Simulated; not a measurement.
# Zn (Zinc) (100): surface energy and levels

The task, for Zn (Zinc): compute energy, relaxation and work function or band edges of the (100) face.

The COD entry's cell or inner coordinates are ideal or old and differ from later refinements, so a difference from it is no clean test against experiment.

Computed with an electronic-structure code (DFT PBEsol, scalar-relativistic, plane waves, PAW, unless a step's input says otherwise).

1 further run of the same task is left out (set aside as unsound or not needed).

**1. Starting point**

The structure is hexagonal, space group P6_3/mmc (No. 194). The conventional cell has a = 2.593 Å, b = 2.593 Å, c = 4.895 Å, α = 90.00°, β = 90.00°, γ = 120.00°. Zn (site symmetry -6m2) is surrounded by 12 Zn at 2.59 to 2.87 Å.

Coordinates:

```
CELL_PARAMETERS angstrom
2.59268 0.00000 0.00000
-1.29634 2.24533 0.00000
0.00000 0.00000 4.89507
ATOMIC_POSITIONS crystal
Zn 0.33333 0.66667 0.25000
Zn 0.66667 0.33333 0.75000
```

This cell was relaxed beforehand with the same method: volume 14.25 Å³/atom, gap on the mesh none (metal).

**2. The bulk in the cell of the plane**

Input file input.yaml:

```yaml
crystal:
  lattice:
    - [2.5926807881, 0.0, 0.0]
    - [0.0, 4.8950671796, 0.0]
    - [1.296340394, 0.0, 2.2453274264]
  atoms:
    - { symbol: Zn, position: [0.3333333333, 0.75, 0.3333333333] }
    - { symbol: Zn, position: [0.6666666667, 0.25, 0.6666666667] }
basis:
  ecutwfc: 420
kpoints:
  mp_grid: { grid: [13, 7, 15] }
hamiltonian:
  xc: pbesol
scf:
  occupations: { method: gaussian, width: 0.1 }
output:
  forces: true
  stress: true
  eigenvalues: true
```

On the command line:

```console
$ dft run input.yaml --threads 2 --pin off --max-ram 5120MiB --backend cpu --events-out ev --progress --plain --runs-dir out
```

Output, cut to the lines that bear on the results:

```text
[...]
SCF converged after 6 iterations
Free energy (F): -6561.818423 eV
[...]
E sigma→0 (E₀):  -6561.817786 eV
Entropy (-TS):   -0.001274 eV (-0.637 meV/atom)
Fermi energy:    11.798600 eV
[...]
--- Forces (eV/Å), atoms counted from 1 ---
  atom   1  Zn     0.00122774     0.00000000    -0.00082964
  atom   2  Zn    -0.00122774     0.00000000     0.00082964
[...]
--- Stress (GPa, compression-positive) ---
        0.928144       0.000000      -0.460713
        0.000000      -0.642691       0.000000
       -0.460713       0.000000      -0.117888
  P = ⅓ Tr σ = 0.0559 GPa (0.559 kbar)
--- Band table (eV; the first three rows and the last of 392) ---
  k-point 0: bands = ["0.9253", "2.9498", "3.7781", "4.0626", "4.0629", "4.1158", "4.1161", "4.5196", "4.5201", "4.7374", "4.7379", "7.8100", "8.7103", "25.3916", "29.1619", "30.4213"]
[...]
```

Run time: 7.7 s. Hardware: 2 threads of Arm Neoverse N1, shared host; peak memory 0.42 GiB.

The bulk reference has the slab's in-plane cell, mesh and smearing. Its energy with the smearing taken to zero: -3280.9089 eV/atom.

**3. Cutting the (100) slab**

Miller indices refer to the conventional cell of the relaxed bulk, P6_3/mmc (No. 194): a = 2.593 Å, b = 2.593 Å, c = 4.895 Å, α = 90.00°, β = 90.00°, γ = 120.00°.

The slab is a (100) slab, 12.0 Å thick as cut, with 15 Å of vacuum; its outer planes are Zn (top) and Zn (bottom).

The slab as cut. Its planes from the bottom up:

```csv
plane,atoms per cell,height over the lowest (Å)
1,Zn,0.00
2,Zn,0.75
3,Zn,2.25
4,Zn,2.99
5,Zn,4.49
6,Zn,5.24
7,Zn,6.74
8,Zn,7.48
9,Zn,8.98
10,Zn,9.73
11,Zn,11.23
12,Zn,11.98
```

**4. The slab as cut, atoms at the bulk's places**

The cell repeats along c, and a dipole correction in the vacuum removes the field between the copies.

Input file input.yaml:

```yaml
crystal:
  lattice:
    - [2.5926807881, 0.0, 0.0]
    - [0.0, 4.8950671796, 0.0]
    - [0.0, 0.0, 26.9750796074]
  atoms:
    - { symbol: Zn, position: [0.0, 0.75, 0.2780343973] }
    - { symbol: Zn, position: [0.5, 0.25, 0.3057800976] }
    - { symbol: Zn, position: [0.5, 0.75, 0.3612714983] }
    - { symbol: Zn, position: [0.0, 0.25, 0.3890171986] }
    - { symbol: Zn, position: [0.0, 0.75, 0.4445085993] }
    - { symbol: Zn, position: [0.5, 0.25, 0.4722542997] }
    - { symbol: Zn, position: [0.5, 0.75, 0.5277457003] }
    - { symbol: Zn, position: [0.0, 0.25, 0.5554914007] }
    - { symbol: Zn, position: [0.0, 0.75, 0.6109828014] }
    - { symbol: Zn, position: [0.5, 0.25, 0.6387285017] }
    - { symbol: Zn, position: [0.5, 0.75, 0.6942199024] }
    - { symbol: Zn, position: [0.0, 0.25, 0.7219656027] }
basis:
  ecutwfc: 420
kpoints:
  mp_grid: { grid: [13, 7, 1] }
hamiltonian:
  xc: pbesol
scf:
  occupations: { method: gaussian, width: 0.1 }
output:
  forces: true
  stress: true
  eigenvalues: true
  write_density: true
  write_potential: true
  elf: true
  volumetric_format: npy
efield:
  axis: 3
  dipole_correction: true
```

On the command line:

```console
$ dft run input.yaml --threads 2 --pin off --max-ram 5120MiB --backend cpu --events-out ev --progress --plain --runs-dir out
```

Output:

```text
Warning: RAYON_NUM_THREADS=2 ignored (pool sized by the plan → 2); use --threads N
Engine: dft, aarch64-unknown-linux-gnu
Pseudopotentials: kind: paw
Pseudopotential: Zn, paw, valence charge 12, recommended cutoff 420 eV (normal), Zn.paw
Functional definition: PBEsol
  exchange = pbesol_x
  correlation = pbesol_c
Crystal: 12 atoms, lattice volume = 342.350 Å³
Basis set: ecut = 420 eV, 6695 PW (Γ), exchange–correlation on 36×72×384 points (8 copies of the dense FFT grid, shifted against one another)
Bands: 87, of which v1, the nominal top of the filled ones, is band 72 counted from 1 (71 counted from 0)
Symmetry: 4 space group operations
k-points: 28 of 91
Non-local potential: Zn, projectors of the file, l = 0: 2, l = 1: 2, l = 2: 3, l = 3: 1
PAW form: soft (Blöchl's): semilocal exchange-correlation on the pseudo side does not see the compensation charge
PAW frozen core: Zn, regenerated for the run's functional, and the local potential with it (the file was generated under x = pbe(κ = 0.804, μ = 0.2195149727645171), c = pbe(β = 0.06672455060314922))
PAW one-centre angular grid: Zn, 590 points (default); XC on 64 Gauss nodes
Initial density: superposition of atomic densities (neutral atoms: chi_scale 0, normalization atom), corrected by the library's trained network
Initial wavefunctions: pseudopotential atomic-orbital guess
Functional: x = pbesol(κ = 0.804, μ = 0.12345679012345678), c = pbesol(β = 0.046)
SCF iter   1: F=—  HF=-39369.192408 eV  |F-HF|=—  |Δ(HF+E_count)|=         —  Δρ=3.31e-3  dr2=1.05e-1  ethr=1.77e-3  p=0.000 e·Å  D=7.32e-14 V/Å  ΔV_dip=-0.00 eV  dr2_dipole=9.53e-9  V_vac-E_F(+/−)=4.47/4.47 eV  ⟨swp⟩=13.0  Hψ=15408  notcnv=0  defer=45
efield: sawtooth ramp at fractional position 0.9500 (placed from the atoms, in the widest stretch of the axis that holds none; the zero of the levels goes with the place), width 0.1000; the density the first Hamiltonian is built on has a dipole p = 0.000 e·Å; the dipole correction subtracts the counter field D = 7.32e-14 V/Å, which shifts the + side's vacuum level by -0.00 eV against the − side's; the planar-averaged density in the ramp window peaks in size at 1.4e-5 e/Å³
preconditioner: auto → LDOS  [metal: Δε(μ)=0.072 eV  Ē_g=10.440 eV  σ=0.100 eV  W_gap=0.35  n_scr=54 (ndim 8)  ℏωp=24.1 eV  f_vac=0.453  D(μ)=3.20/eV (n_scr^D=12)  β→1.0]
SCF iter   2: F=—  HF=-39369.214772 eV  |F-HF|=—  |Δ(HF+E_count)|=   2.24e-2  Δρ=5.34e-3  dr2=5.54e-2  ethr=7.31e-5  p=0.000 e·Å  D=5.79e-6 V/Å  ΔV_dip=-0.00 eV  dr2_dipole=1.05e-8  V_vac-E_F(+/−)=4.46/4.46 eV  ⟨swp⟩=2.2  Hψ=5134  notcnv=0  defer=220
SCF iter   3: F=—  HF=-39369.188744 eV  |F-HF|=—  |Δ(HF+E_count)|=   2.60e-2  Δρ=1.31e-3  dr2=4.14e-3  ethr=3.85e-5  p=0.000 e·Å  D=4.13e-6 V/Å  ΔV_dip=-0.00 eV  dr2_dipole=5.03e-9  V_vac-E_F(+/−)=4.44/4.44 eV  ⟨swp⟩=2.2  Hψ=4325  notcnv=0  defer=220
SCF iter   4: F=—  HF=-39369.186598 eV  |F-HF|=—  |Δ(HF+E_count)|=   2.15e-3  Δρ=3.10e-4  dr2=2.98e-4  ethr=2.87e-6  p=0.000 e·Å  D=2.91e-7 V/Å  ΔV_dip=-0.00 eV  dr2_dipole=7.48e-13  V_vac-E_F(+/−)=4.43/4.43 eV  ⟨swp⟩=2.8  Hψ=5749  notcnv=0  defer=220
SCF iter   5: F=—  HF=-39369.186507 eV  |F-HF|=—  |Δ(HF+E_count)|=   9.14e-5  Δρ=1.01e-4  dr2=2.00e-5  ethr=2.07e-7  p=0.000 e·Å  D=3.53e-7 V/Å  ΔV_dip=-0.00 eV  dr2_dipole=7.94e-12  V_vac-E_F(+/−)=4.43/4.43 eV  ⟨swp⟩=2.0  Hψ=4197  notcnv=0  defer=220
SCF iter   6: F=—  HF=-39369.186556 eV  |F-HF|=—  |Δ(HF+E_count)|=   4.87e-5  Δρ=4.17e-5  dr2=5.32e-6  ethr=1.39e-8  p=0.000 e·Å  D=1.85e-7 V/Å  ΔV_dip=-0.00 eV  dr2_dipole=1.44e-12  V_vac-E_F(+/−)=4.43/4.43 eV  ⟨swp⟩=2.2  Hψ=4637  notcnv=0  defer=220
SCF iter   7: F=—  HF=-39369.186556 eV  |F-HF|=—  |Δ(HF+E_count)|=   2.09e-7  Δρ=1.24e-5  dr2=4.04e-7  ethr=3.70e-9  p=0.000 e·Å  D=6.70e-8 V/Å  ΔV_dip=-0.00 eV  dr2_dipole=1.47e-12  V_vac-E_F(+/−)=4.43/4.43 eV  ⟨swp⟩=2.0  Hψ=4221  notcnv=0  defer=220
SCF iter   8: F=-39369.186556 eV  HF=-39369.186556 eV  |F-HF|=1.91e-9  |Δ(HF+E_count)|=   1.34e-7  Δρ=4.19e-6  dr2=4.00e-8  ethr=6.94e-11  p=0.000 e·Å  D=1.39e-8 V/Å  ΔV_dip=-0.00 eV  dr2_dipole=2.45e-14  V_vac-E_F(+/−)=4.43/4.43 eV  ⟨swp⟩=22.0  Hψ=27614  notcnv=0
SCF 1 converged in 8 iterations: F = -39369.186556 eV  dr2 = 4.00e-8
WARN: The output density's exchange-correlation potential varies sharply where the density is thin. Do not read a vacuum level from v_tot or v_xc, or from such a field of the output density. On a cell that repeats whose density bears no net charge and no dipole along the vacuum's axis use v_es (v_loc + v_h of the components); under efield.dipole_correction with no amplitude use v_es + v_field, which holds any external_charges[].barrier, or the levels of the report's work_function block, which leave it out; under a non-zero efield.amplitude the vacuum is tilted and has no level; on a cell that repeats and bears such a dipole with no correction it is tilted too, and efield.dipole_correction with no amplitude gives each side of its ramp a level where efield: is served; in a cell that repeats whose density bears a net charge (total_charge, or a fill off its count) it is curved and has none; of a slab under crystal.periodic whose density bears no net charge use v_es, which has a level on each side, short of where the two are joined; of another it falls or rises all the way out and has none; of a slab beside external_charges read slab_vacuum_level instead, which it has where they leave it neutral. The grid or the basis barely resolves most such structure, and the values can differ between equally converged runs; as a rule a tighter scf.convergence.dr2_threshold does not remove it. Where the density itself ripples (under the LDA too) a higher basis.ecutwfc lessens it. The files hold the spikes' plane waves up to the density's cutoff. Files: v_tot_of_output_density and the like, and their columns of v_z.tsv (output.write_potential); v_xc_of_output_density and the like, and their columns of v_comp_z.tsv (output.write_potential_components). Measured: with its Gaussian average of σ = 0.25 Å subtracted twice, the exchange-correlation potential is over 0.1 eV at 70 of the grid points where the equally averaged density (valence and model cores) is under 1e-3 e/Å³, and 0.195 eV at the most among them, at an averaged density of 1.9e-8 e/Å³. The input density's (outcome.potential() and, of a run that writes arrays, v_tot and v_xc) is over 0.1 eV, so measured, at 16 points of its own thin density, 0.123 eV at the most. See output.write_potential in the manual, Limitations
SCF converged after 8 iterations
Free energy (F): -39369.186556 eV
Harris-Foulkes:  -39369.186556 eV  (|F-HF|=1.91e-9)
Internal energy: -39369.169204 eV  (E = F + TS)
E sigma→0 (E₀):  -39369.177880 eV
Entropy (-TS):   -0.017352 eV (-1.446 meV/atom)
Fermi energy:    3.646085 eV
Dipole field:    D = 0.000000 V/Å  (p = 0.000000 e·Å, saw-weighted, corrected)
Work function:   Φ+ = 4.4302 eV   Φ− = 4.4302 eV
Levels:          The Fermi level and band energies are counted from a zero that moves with the ramp; work functions are not
--- Per-component energies (eV) ---
  E_band       = -461.764424
  E_kinetic    = 1576.812082
  E_local      = -186612.618275  (includes V_loc(G=0)·N_el)
  E_nonlocal   = 7338.623870
  E_hartree    = 91279.982299
  E_xc         = -1636.522174
  E_vxc        = -640.234972  (∫ρ·V_xc dr)
  E_paw        = -21449.495593  (= ΣΔE_a)
  E_vpaw       = -4684.319695  (= ΣTr[D̂ρ^β])
  E_aug_tail   = -0.004386  (compensation charges beyond the density's cutoff)
  E_efield     = 0.000000  (sawtooth field / dipole correction)
  E_vefield    = 0.000000  (∫n·V_field dr)
  E_ewald      = 70124.484715
  E_core_change = 9.568259  (= ΣΔE_core)
  E_smearing   = -0.017352  (= −TS)
  E_closure    = 0.000000  (closes the sum)
  Σ components = -39369.186556   (vs F -39369.186556, Δ=0.00e0)
--- Forces (eV/Å), atoms counted from 1 ---
  atom   1  Zn     0.00000000     0.00000000     0.04463021
  atom   2  Zn     0.00000000     0.00000000    -0.50731230
  atom   3  Zn     0.00000000     0.00000000     0.33969701
  atom   4  Zn     0.00000000     0.00000000     0.02916139
  atom   5  Zn     0.00000000     0.00000000     0.10950091
  atom   6  Zn     0.00000000     0.00000000    -0.12538979
  atom   7  Zn     0.00000000     0.00000000     0.12538994
  atom   8  Zn     0.00000000     0.00000000    -0.10950104
  atom   9  Zn     0.00000000     0.00000000    -0.02916153
  atom  10  Zn     0.00000000     0.00000000    -0.33969694
  atom  11  Zn     0.00000000     0.00000000     0.50731231
  atom  12  Zn     0.00000000     0.00000000    -0.04463027
  max |Σ_I F_I| component: 1.12e-7 eV/Å
--- Stress (GPa, compression-positive) ---
       -1.124673       0.000000       0.000000
        0.000000      -2.085812       0.000000
        0.000000       0.000000       0.900859
  P = ⅓ Tr σ = -0.7699 GPa (-7.699 kbar)
--- Band table (eV; the first three rows and the last of 28) ---
  k-point 0: bands = ["-6.9573", "-6.3529", "-5.5063", "-5.0277", "-4.8694", "-4.8379", "-4.7583", "-4.7120", "-4.6092", "-4.6063", "-4.5354", "-4.4303", "-4.3892", "-4.3624", "-4.2637", "-4.1815", "-4.1223", "-4.0641", "-4.0342", "-4.0148", "-4.0122", "-3.9591", "-3.9534", "-3.9425", "-3.9217", "-3.9089", "-3.8832", "-3.8421", "-3.8260", "-3.8236", "-3.8022", "-3.7742", "-3.7329", "-3.7300", "-3.7271", "-3.7226", "-3.7029", "-3.6440", "-3.6365", "-3.6285", "-3.5883", "-3.5458", "-3.5182", "-3.5147", "-3.4743", "-3.4236", "-3.4177", "-3.3836", "-3.3695", "-3.3687", "-3.3646", "-3.3482", "-3.3340", "-3.3142", "-3.3050", "-3.2977", "-3.2970", "-3.1000", "-3.0997", "-3.0907", "-3.0702", "-3.0606", "-3.0319", "-3.0319", "-1.8304", "0.0170", "0.0374", "0.7419", "0.8571", "1.0674", "1.5142", "1.7715", "1.9841", "2.8854", "3.3577", "3.7754", "4.3048", "4.8997", "5.3119", "6.4600", "7.0984", "7.4241", "7.7929", "8.0551", "9.3062", "9.4613", "9.9147"]
  k-point 1: bands = ["-6.8327", "-6.2330", "-5.4091", "-5.0450", "-4.8671", "-4.8298", "-4.7615", "-4.7193", "-4.6168", "-4.6006", "-4.5056", "-4.4322", "-4.3891", "-4.3449", "-4.2635", "-4.1948", "-4.1449", "-4.1126", "-4.0879", "-4.0579", "-4.0137", "-4.0042", "-3.9606", "-3.9526", "-3.9145", "-3.9143", "-3.8877", "-3.8613", "-3.8167", "-3.7844", "-3.7832", "-3.7773", "-3.7418", "-3.7034", "-3.6899", "-3.6631", "-3.6574", "-3.6272", "-3.6123", "-3.5783", "-3.5713", "-3.5464", "-3.5185", "-3.5093", "-3.4427", "-3.4343", "-3.3905", "-3.3892", "-3.3669", "-3.3563", "-3.3562", "-3.3458", "-3.3300", "-3.3086", "-3.3064", "-3.3030", "-3.2870", "-3.1051", "-3.0991", "-3.0763", "-3.0665", "-3.0627", "-3.0402", "-3.0396", "-1.7469", "-1.3416", "-0.7137", "-0.0544", "0.3482", "1.1627", "1.8372", "2.4014", "2.7929", "2.9940", "3.8860", "3.9162", "4.3245", "5.1699", "6.2483", "6.3688", "7.0932", "7.8321", "7.9614", "8.4645", "9.3182", "9.5162", "9.5469"]
  k-point 2: bands = ["-6.4724", "-5.8903", "-5.1546", "-5.1311", "-4.8634", "-4.8158", "-4.7916", "-4.7135", "-4.6184", "-4.5649", "-4.4795", "-4.4229", "-4.3899", "-4.3446", "-4.3172", "-4.2520", "-4.2423", "-4.2105", "-4.1151", "-4.0791", "-4.0322", "-4.0014", "-3.9724", "-3.9618", "-3.9333", "-3.9286", "-3.9255", "-3.8605", "-3.7959", "-3.7835", "-3.7562", "-3.7254", "-3.7111", "-3.6594", "-3.6334", "-3.6329", "-3.5930", "-3.5763", "-3.5475", "-3.5385", "-3.5259", "-3.5123", "-3.4867", "-3.4751", "-3.4496", "-3.4227", "-3.4094", "-3.3876", "-3.3686", "-3.3659", "-3.3361", "-3.3293", "-3.3059", "-3.2892", "-3.2685", "-3.2642", "-3.2374", "-3.1277", "-3.1124", "-3.0891", "-3.0716", "-3.0514", "-3.0498", "-2.8911", "-2.6277", "-2.0892", "-1.4354", "-1.3015", "-0.1417", "0.4083", "1.4926", "2.0704", "3.1416", "3.8345", "4.6401", "5.2220", "5.7662", "6.2389", "6.5041", "7.1298", "8.0313", "8.0963", "8.6456", "8.6515", "9.7325", "9.8356", "10.0083"]
  k-point 27: bands = ["-4.7904", "-4.7863", "-4.7672", "-4.7631", "-4.5766", "-4.5533", "-4.5434", "-4.5255", "-4.4636", "-4.4563", "-4.4432", "-4.4315", "-4.4264", "-4.3951", "-4.3466", "-4.3210", "-4.1738", "-4.1624", "-4.1500", "-4.1385", "-4.0983", "-4.0899", "-4.0434", "-4.0046", "-3.8594", "-3.7686", "-3.7503", "-3.7018", "-3.6690", "-3.6633", "-3.6289", "-3.6281", "-3.5981", "-3.5939", "-3.5777", "-3.5643", "-3.4784", "-3.4671", "-3.4375", "-3.4294", "-3.3887", "-3.3802", "-3.3713", "-3.3273", "-3.3174", "-3.2997", "-3.2839", "-3.2810", "-3.2590", "-3.2320", "-3.2297", "-3.2160", "-3.1579", "-3.1471", "-3.1460", "-3.1278", "-2.9971", "-2.9966", "-2.9765", "-2.9752", "-0.1248", "0.3403", "0.7508", "1.0450", "1.2464", "1.6201", "1.6613", "2.0928", "2.2850", "2.3957", "2.6551", "2.8539", "4.4184", "4.6393", "4.8140", "4.9277", "5.3623", "5.5967", "6.2635", "6.2855", "6.9912", "7.0128", "7.9385", "8.0930", "8.7581", "8.8246", "9.8746"]
```

It took 2.5 min on 2 threads of Arm Neoverse N1, shared host; peak memory 1 GiB.

From the log: work function 4.43 eV.

Density in a lattice plane of the grid's cell (edges 2.59 and 26.98 Å, at 0.250 of the third edge), which holds Zn.

Values in e/Å³, 12 rows by 6 columns:
```
0.00 0.00 0.00 0.00 0.00 0.00
0.00 0.00 0.00 0.00 0.00 0.00
0.87 0.51 0.21 0.15 0.21 0.51
0.18 0.27 0.55 0.81 0.55 0.27
1.01 0.60 0.28 0.21 0.28 0.60
0.22 0.29 0.61 0.98 0.61 0.29
0.95 0.59 0.29 0.22 0.29 0.59
0.20 0.28 0.57 0.84 0.57 0.28
0.04 0.04 0.05 0.05 0.05 0.04
0.00 0.00 0.00 0.00 0.00 0.00
0.00 0.00 0.00 0.00 0.00 0.00
0.00 0.00 0.00 0.00 0.00 0.00
```
Columns run along the first of these edges and rows up along the second, over one cell in 6 and 12 even steps from the bottom left corner. Atoms in the plane (fractional): Zn at (0.50, 0.31), Zn at (0.00, 0.39), Zn at (0.50, 0.47), Zn at (0.00, 0.56), Zn at (0.50, 0.64), Zn at (0.00, 0.72).

ELF in the same plane.

Ten even steps from '0' (0.00) to '9' (0.44):
```
000000
000000
000000
333333
346964
135853
851015
775557
004740
864346
953135
015751
566666
840004
665556
000000
000000
000000
000000
000000
```
Columns run along the first of these edges and rows up along the second, over one cell in 6 and 20 even steps from the bottom left corner. Atoms in the plane (fractional): Zn at (0.50, 0.31), Zn at (0.00, 0.39), Zn at (0.50, 0.47), Zn at (0.00, 0.56), Zn at (0.50, 0.64), Zn at (0.00, 0.72).

Both are smooth fields of the valence electrons: close to the nuclei they are not physical.

(Continued in part 2 of 2.)
